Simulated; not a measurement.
# TaN+ (sextet): one geometry, many settings

Aim: run TaN+ (sextet) at one geometry under a spread of methods and options, and see what each costs and gives.

Program: an electronic-structure code, Gaussian basis. Level of theory: the settings change from run to run. These are calculated values, not measurements.

19 further runs of the same task are left out: 5 for a known fault of the program, 4 that didn't finish, 10 set aside as unsound or not needed.

## (1) The geometry

The geometry is a PBE0/def2-TZVP stationary point (not a proven minimum) of the parent state, kept for this charge and spin. No spin-orbit coupling is included. Elements past krypton take def2 core potentials.

2 atoms, charge 1, spin multiplicity 6.

Atoms are counted from 1 here; the program's logs count them from 0.

Bond lengths: Ta1–N2 1.820 Å.

## (2) NEVPT2(7,6)/def2-SVP

Contents of in.yaml:

```yaml
crystal:
  periodic: [false, false, false]
  atoms:
    - {symbol: Ta, position_ang: [0.000000, 0.000000, 0.000000]}
    - {symbol: N, position_ang: [0.000000, 0.000000, 1.819600]}
basis:
  gaussian: {orbitals: def2-SVP, fitting: {mean_field: def2-universal-jkfit}}
total_charge: 1
magnetization: {spin_polarized: false, initial_magnetization: 5}
correlation: {method: sc_nevpt2, electrons: outside_noble_gas, active_space: {window: {electrons: 7, orbitals: 6}}}
scf: {lower_state_search: full}
```

Launch:

```bash
dft run in.yaml --threads 1 --pin off --events-out ev --progress --plain --max-ram 2393MiB
```

Output:

```text
Functional definition: HF
  name "HF"
  cite "Fock, Z. Phys. 61, 126 (1930) doi:10.1007/BF01340294"
  parent pbe
  exchange = exact_x
  correlation = 0
304 factors; integrals over basis functions are off by at most 7.1e-2 eV
mean field evaluation 1: about -3000.7665 eV, gradient 2.6e1 eV
mean field evaluation 2: about -3000.8126 eV, gradient 2.3e1 eV
mean field evaluation 4: about -3003.0766 eV, gradient 1.5e0 eV
mean field evaluation 8: about -3003.1006 eV, gradient 7.7e-7 eV
mean field evaluation 16: about -3003.3128 eV, gradient 1.3e-4 eV
mean field evaluation 32: about -3002.8136 eV, gradient 1.7e0 eV
mean field evaluation 64: about -3003.3119 eV, gradient 1.1e-1 eV
mean field evaluation 96: about -3002.2335 eV, gradient 2.3e0 eV
mean field evaluation 128: about -3003.0947 eV, gradient 6.5e-1 eV
mean field evaluation 160: about -2959.5351 eV, gradient 7.8e2 eV
mean field evaluation 192: about -2946.3964 eV, gradient 4.0e2 eV
mean field evaluation 224: about -2999.8116 eV, gradient 2.9e1 eV
mean field evaluation 256: about -3003.3128 eV, gradient 3.9e-4 eV
mean field -3003.31277714 eV, -110.3697088412 hartree, gradient 2.1e-6 eV, S^2 8.750000; 25 other end points of the search recorded, 0 dependent functions left out
reference -3003.31277714 eV, -110.3697088412 hartree; 12, 7 occupied and 34, 39 virtual orbitals, 304 factors
state -3003.31277714 eV, -110.3697088412 hartree
state -3003.31277714 eV, -110.3697088412 hartree; corrected -3007.03090547 eV, -110.5063475373 hartree
WARN: 1 active orbitals are nearly empty or full. The corrections depend on them more than the energy does, and are more stable in an active space without them
Total energy: -3007.03090547 eV, -110.5063475373 hartree
```

It took 3 s on 1 thread of Arm Neoverse V2, shared host.

From the report: 3 determinants; active occupations 2.00, 1.00, 1.00, 1.00, 1.00, 1.00. The report marks this result as in doubt.

## (3) MP2 on ROHF/def2-SVP

Contents of in.yaml:

```yaml
crystal:
  periodic: [false, false, false]
  atoms:
    - {symbol: Ta, position_ang: [0.000000, 0.000000, 0.000000]}
    - {symbol: N, position_ang: [0.000000, 0.000000, 1.819600]}
basis:
  gaussian: {orbitals: def2-SVP}
total_charge: 1
magnetization: {spin_polarized: false, initial_magnetization: 5}
correlation: {method: mp2, electrons: valence}
accuracy: high
scf: {lower_state_search: full}
```

The command is unchanged.

Output, cut to the lines that bear on the results:

```text
Functional definition: HF
  name "HF"
  cite "Fock, Z. Phys. 61, 126 (1930) doi:10.1007/BF01340294"
  parent pbe
[...]
912 factors; integrals over basis functions are off by at most 3.2e-9 eV
[...]
mean field -3003.31387316 eV, -110.3697491192 hartree, gradient 1.5e-8 eV, S^2 8.750000; 25 other end points of the search recorded, 0 dependent functions left out
[...]
1 core orbitals not correlated: weight in the atoms' cores, before any rotation towards them, 1.000 or more for the frozen orbitals, at most 0.000 for the correlated occupied ones
reference -3003.31387316 eV, -110.3697491192 hartree; 11, 6 occupied and 34, 39 virtual orbitals, 912 factors
second order -7.28488950 eV of doubles, -0.14392362 eV of singles
Total energy: -3010.74268627 eV, -110.6427529659 hartree
```

Run time: 4.3 s. Hardware: 1 thread of Arm Neoverse V2, shared host.

## (4) BCCD(T) on ROHF/def2-SVP

in.yaml: that of step 3 with these lines changed.

```diff
@@ -9,4 +9,3 @@
 magnetization: {spin_polarized: false, initial_magnetization: 5}
-correlation: {method: mp2, electrons: valence}
-accuracy: high
-scf: {lower_state_search: full}
+hamiltonian: {pseudopotentials: {relativity: none}}
+correlation: {method: bccd_t, electrons: outside_noble_gas}
```

Launched as before.

Output, cut to the lines that bear on the results:

```text
Functional definition: HF
  name "HF"
  cite "Fock, Z. Phys. 61, 126 (1930) doi:10.1007/BF01340294"
  parent pbe
[...]
457 factors; integrals over basis functions are off by at most 8.5e-4 eV
[...]
mean field -3003.31376740 eV, -110.3697452326 hartree, gradient 9.0e-7 eV, S^2 8.750000; 30 other end points of the search recorded, 0 dependent functions left out
[...]
determinant -3003.31376740 eV, -110.3697452326 hartree, with singles and doubles -3007.93960741 eV, -110.5397417177 hartree
determinant -3003.10150156 eV, -110.3619446070 hartree, with singles and doubles -3007.81192757 eV, -110.5350495701 hartree
determinant -3002.47400893 eV, -110.3388846780 hartree, with singles and doubles -3007.07075577 eV, -110.5078120088 hartree
determinant -3002.45415759 eV, -110.3381551550 hartree, with singles and doubles -3007.05704346 eV, -110.5073080909 hartree
[...]
determinant -2999.82891215 eV, -110.2416791646 hartree, with singles and doubles -3004.33259648 eV, -110.4071865108 hartree
determinant -3003.31376740 eV, -110.3697452326 hartree, with singles and doubles -3007.94631021 eV, -110.5399880409 hartree
determinant -3003.10150156 eV, -110.3619446070 hartree, with singles and doubles -3007.81904459 eV, -110.5353111156 hartree
[...]
5 core orbitals not correlated: weight in the atoms' cores, before any rotation towards them, 0.980 or more for the frozen orbitals, at most 0.016 for the correlated occupied ones
reference -3003.31376740 eV, -110.3697452326 hartree; 7, 2 occupied and 34, 39 virtual orbitals, 457 factors
second order -3.98595721 eV of doubles, -0.07269209 eV of singles
cycle   1  -4.60822489 eV  change    2.4e-2 eV  update   1.6e-2
[...]
cycle  11  -4.60705363 eV  change    3.9e-6 eV  update   3.9e-6
perturbative correction -0.18980989 eV, -0.0069753847 hartree
Total energy: -3008.11063091 eV, -110.5460267155 hartree
```

Run time: 9.5 s. Hardware: 1 thread of Arm Neoverse V2, shared host.

From the report: correlation -4.7969 eV; largest double amplitude 0.06.

## (5) CCSD(T) on UHF/def2-SVP

Contents of in.yaml:

```yaml
crystal:
  periodic: [false, false, false]
  atoms:
    - {symbol: Ta, position_ang: [0.000000, 0.000000, 0.000000]}
    - {symbol: N, position_ang: [0.000000, 0.000000, 1.819600]}
basis:
  gaussian: {orbitals: def2-SVP}
total_charge: 1
magnetization: {spin_polarized: true, initial_magnetization: 5}
correlation: {method: ccsd_t, electrons: valence}
```

Launched as before.

Output, cut to the lines that bear on the results:

```text
Functional definition: HF
  name "HF"
  cite "Fock, Z. Phys. 61, 126 (1930) doi:10.1007/BF01340294"
  parent pbe
[...]
457 factors; integrals over basis functions are off by at most 8.5e-4 eV
[...]
mean field -3003.51161838 eV, -110.3770161221 hartree, gradient 2.8e-6 eV, S^2 8.760095; 33 other end points of the search recorded, 0 dependent functions left out
determinant -3003.51161838 eV, -110.3770161221 hartree, with singles and doubles -3011.23169113 eV, -110.6607235629 hartree
determinant -3003.29661280 eV, -110.3691148130 hartree, with singles and doubles -3011.09675042 eV, -110.6557645831 hartree
determinant -3002.69577451 eV, -110.3470344131 hartree, with singles and doubles -3010.32890066 eV, -110.6275466250 hartree
determinant -3002.67874258 eV, -110.3464085012 hartree, with singles and doubles -3010.31907911 eV, -110.6271856896 hartree
[...]
determinant -3000.58978621 eV, -110.2696407705 hartree, with singles and doubles -3008.10480159 eV, -110.5458124919 hartree
determinant -3000.44964151 eV, -110.2644905478 hartree, with singles and doubles -3007.85299593 eV, -110.5365588046 hartree
determinant -3003.51161838 eV, -110.3770161221 hartree, with singles and doubles -3011.23481479 eV, -110.6608383553 hartree
determinant -3003.29661280 eV, -110.3691148130 hartree, with singles and doubles -3011.10206189 eV, -110.6559597761 hartree
1 core orbitals not correlated: weight in the atoms' cores, before any rotation towards them, 1.000 or more for the frozen orbitals, at most 0.000 for the correlated occupied ones
reference -3003.51161838 eV, -110.3770161221 hartree; 11, 6 occupied and 34, 39 virtual orbitals, 457 factors
second order -7.19670386 eV of doubles, -0.00000000 eV of singles
cycle   1  -7.72319519 eV  change    1.2e-6 eV  update   2.4e-6
perturbative correction -0.25585702 eV, -0.0094025721 hartree
Total energy: -3011.49067059 eV, -110.6702408824 hartree
```

Run time: 18 s. Hardware: 1 thread of Arm Neoverse V2, shared host.

From the report: ⟨S²⟩ of the determinant 8.760 (pure sextet: 8.75); correlation -7.9791 eV; T1 0.021; largest double amplitude 0.05.

## (6) BCCD on UHF/def2-mTZVP

Contents of in.yaml:

```yaml
crystal:
  periodic: [false, false, false]
  atoms:
    - {symbol: Ta, position_ang: [0.000000, 0.000000, 0.000000]}
    - {symbol: N, position_ang: [0.000000, 0.000000, 1.819600]}
basis:
  gaussian: {orbitals: def2-mTZVP}
total_charge: 1
magnetization: {spin_polarized: true, initial_magnetization: 5}
correlation: {method: bccd, electrons: outside_noble_gas}
output: {forces: true}
```

Launched as before.

Output, cut to the lines that bear on the results:

```text
Functional definition: HF
  name "HF"
  cite "Fock, Z. Phys. 61, 126 (1930) doi:10.1007/BF01340294"
  parent pbe
[...]
588 factors; integrals over basis functions are off by at most 4.9e-4 eV
[...]
mean field -3005.09637024 eV, -110.4352546790 hartree, gradient 1.5e-6 eV, S^2 8.760458; 32 other end points of the search recorded, 0 dependent functions left out
determinant -3005.09637024 eV, -110.4352546790 hartree, with singles and doubles -3009.38502315 eV, -110.5928597662 hartree
determinant -3004.74645711 eV, -110.4223956084 hartree, with singles and doubles -3009.15091656 eV, -110.5842565077 hartree
determinant -3004.15275629 eV, -110.4005775056 hartree, with singles and doubles -3008.47886535 eV, -110.5595590815 hartree
determinant -3004.13507300 eV, -110.3999276570 hartree, with singles and doubles -3008.46923519 eV, -110.5592051795 hartree
[...]
determinant -3005.09637024 eV, -110.4352546790 hartree, with singles and doubles -3009.41204248 eV, -110.5938527086 hartree
determinant -3004.74645711 eV, -110.4223956084 hartree, with singles and doubles -3009.16802877 eV, -110.5848853698 hartree
5 core orbitals not correlated: weight in the atoms' cores, before any rotation towards them, 0.980 or more for the frozen orbitals, at most 0.016 for the correlated occupied ones
reference -3005.09637024 eV, -110.4352546790 hartree; 7, 2 occupied and 43, 48 virtual orbitals, 588 factors
second order -3.77919597 eV of doubles, -0.00000000 eV of singles
cycle   1  -4.29365546 eV  change    2.2e-2 eV  update   1.3e-2
[...]
cycle  18  -4.29418848 eV  change    1.1e-8 eV  update   8.8e-8
[...]
Total energy: -3009.39055873 eV, -110.5930631950 hartree
Atom 0 at     0.000000     0.000000     0.000000 Å, force     0.000000     0.000000    -6.556048 eV/Å
Atom 1 at     0.000000     0.000000     1.819600 Å, force    -0.000000     0.000000     6.556048 eV/Å
Dipole moment:     0.000000    -0.000000    -0.590556 e Å
```

Wall time 16 s (1 thread of Arm Neoverse V2, shared host); peak memory 0.27 GiB.

From the report: ⟨S²⟩ of the determinant 8.760 (pure sextet: 8.75); correlation -4.2942 eV; largest double amplitude 0.08.

## (7) CCSDT on UHF/def2-SVP

Contents of in.yaml:

```yaml
crystal:
  periodic: [false, false, false]
  atoms:
    - {symbol: Ta, position_ang: [0.000000, 0.000000, 0.000000]}
    - {symbol: N, position_ang: [0.000000, 0.000000, 1.819600]}
basis:
  gaussian: {orbitals: def2-SVP}
total_charge: 1
magnetization: {spin_polarized: true, initial_magnetization: 5}
hamiltonian: {pseudopotentials: {relativity: none}}
correlation: {method: ccsdt, electrons: outside_noble_gas}
```

Launched as before.

Output, cut to the lines that bear on the results:

```text
Functional definition: HF
  name "HF"
  cite "Fock, Z. Phys. 61, 126 (1930) doi:10.1007/BF01340294"
  parent pbe
[...]
841 factors; integrals over basis functions are off by at most 1.6e-7 eV
[...]
mean field -3003.51172326 eV, -110.3770199763 hartree, gradient 2.4e-6 eV, S^2 8.760095; 31 other end points of the search recorded, 0 dependent functions left out
determinant -3003.51172326 eV, -110.3770199763 hartree, with singles and doubles -3008.02570845 eV, -110.5429058725 hartree
determinant -3003.29670999 eV, -110.3691183846 hartree, with singles and doubles -3007.90236203 eV, -110.5383729751 hartree
determinant -3002.69587958 eV, -110.3470382742 hartree, with singles and doubles -3007.16570364 eV, -110.5113012787 hartree
determinant -3002.67884887 eV, -110.3464124070 hartree, with singles and doubles -3007.15351650 eV, -110.5108534096 hartree
[...]
determinant -3000.58991014 eV, -110.2696453246 hartree, with singles and doubles -3004.85990641 eV, -110.4265647934 hartree
determinant -3000.44977605 eV, -110.2644954918 hartree, with singles and doubles -3004.69442594 eV, -110.4204834984 hartree
determinant -3003.51172326 eV, -110.3770199763 hartree, with singles and doubles -3008.03184050 eV, -110.5431312211 hartree
determinant -3003.29670999 eV, -110.3691183846 hartree, with singles and doubles -3007.90921752 eV, -110.5386249097 hartree
5 core orbitals not correlated: weight in the atoms' cores, before any rotation towards them, 0.980 or more for the frozen orbitals, at most 0.016 for the correlated occupied ones
reference -3003.51172326 eV, -110.3770199763 hartree; 7, 2 occupied and 34, 39 virtual orbitals, 841 factors
second order -3.93820715 eV of doubles, -0.00000000 eV of singles
cycle   1  -4.25767477 eV  change   -3.2e-1 eV  update   9.1e-2
[...]
cycle  35  -4.71566794 eV  change   -2.6e-7 eV  update   3.4e-7
Total energy: -3008.22739120 eV, -110.5503175768 hartree
```

Run time: 25 s. Hardware: 1 thread of Arm Neoverse V2, shared host.

From the report: ⟨S²⟩ of the determinant 8.760 (pure sextet: 8.75); correlation -4.7157 eV; T1 0.026; largest double amplitude 0.07.

## (8) CCSDT on UHF/def2-SVP

in.yaml: that of step 7 with these lines changed.

```diff
@@ -9,3 +9,3 @@
 magnetization: {spin_polarized: true, initial_magnetization: 5}
-hamiltonian: {pseudopotentials: {relativity: none}}
-correlation: {method: ccsdt, electrons: outside_noble_gas}
+correlation: {method: ccsdt, electrons: outside_noble_gas, diis_vectors: 4}
+accuracy: high
```

The command is unchanged.

Output, cut to the lines that bear on the results:

```text
Functional definition: HF
  name "HF"
  cite "Fock, Z. Phys. 61, 126 (1930) doi:10.1007/BF01340294"
  parent pbe
[...]
912 factors; integrals over basis functions are off by at most 3.2e-9 eV
[...]
mean field -3003.51172330 eV, -110.3770199779 hartree, gradient 1.7e-8 eV, S^2 8.760095; 37 other end points of the search recorded, 0 dependent functions left out
determinant -3003.51172330 eV, -110.3770199779 hartree, with singles and doubles -3008.02570836 eV, -110.5429058690 hartree
determinant -3003.29671003 eV, -110.3691183862 hartree, with singles and doubles -3007.90236232 eV, -110.5383729859 hartree
determinant -3002.69587963 eV, -110.3470382759 hartree, with singles and doubles -3007.16570412 eV, -110.5113012964 hartree
determinant -3002.67885197 eV, -110.3464125212 hartree, with singles and doubles -3007.15351282 eV, -110.5108532741 hartree
[...]
determinant -3000.58991017 eV, -110.2696453257 hartree, with singles and doubles -3004.85991132 eV, -110.4265649738 hartree
determinant -3000.44977611 eV, -110.2644954942 hartree, with singles and doubles -3004.69442408 eV, -110.4204834301 hartree
determinant -3003.51172330 eV, -110.3770199779 hartree, with singles and doubles -3008.03184049 eV, -110.5431312209 hartree
determinant -3003.29671003 eV, -110.3691183862 hartree, with singles and doubles -3007.90921757 eV, -110.5386249115 hartree
5 core orbitals not correlated: weight in the atoms' cores, before any rotation towards them, 0.980 or more for the frozen orbitals, at most 0.016 for the correlated occupied ones
reference -3003.51172330 eV, -110.3770199779 hartree; 7, 2 occupied and 34, 39 virtual orbitals, 912 factors
second order -3.93820717 eV of doubles, -0.00000000 eV of singles
cycle   1  -4.25767475 eV  change   -3.2e-1 eV  update   9.1e-2
[...]
cycle  66  -4.71566865 eV  change   4.1e-10 eV  update  7.0e-10
Total energy: -3008.22739195 eV, -110.5503176044 hartree
```

Wall time 41 s (1 thread of Arm Neoverse V2, shared host).

From the report: ⟨S²⟩ of the determinant 8.760 (pure sextet: 8.75); correlation -4.7157 eV; T1 0.026; largest double amplitude 0.07.

## (9) The runs in one table

 † marks a result that the program doubts.

| level | correlated | functions | energy (eV) | time |
| --- | --- | --- | --- | --- |
| NEVPT2(7,6)/def2-SVP † | outside noble gas | 46 | -3007.0309 | 3 s |
| MP2 on ROHF/def2-SVP | valence | 46 | -3010.7427 | 4.3 s |
| BCCD(T) on ROHF/def2-SVP | outside noble gas | 46 | -3008.1106 | 9.5 s |
| CCSD(T) on UHF/def2-SVP | valence | 46 | -3011.4907 | 18 s |
| BCCD on UHF/def2-mTZVP | outside noble gas | 55 | -3009.3906 | 16 s |
| CCSDT on UHF/def2-SVP | outside noble gas | 46 | -3008.2274 | 25 s |
| CCSDT on UHF/def2-SVP | outside noble gas | 46 | -3008.2274 | 41 s |

## (10) Outcome

| quantity | value |
| --- | --- |
| runs | 7 |
| quickest | NEVPT2(7,6)/def2-SVP †, 3 s |
| slowest | CCSDT on UHF/def2-SVP, 41 s |

What this shows: Total energies in different bases, with other cores or another treatment of relativity can't be set against each other. CCSDT on UHF/def2-SVP took 14 times as long as NEVPT2(7,6)/def2-SVP †; the jobs differ in more than the method.
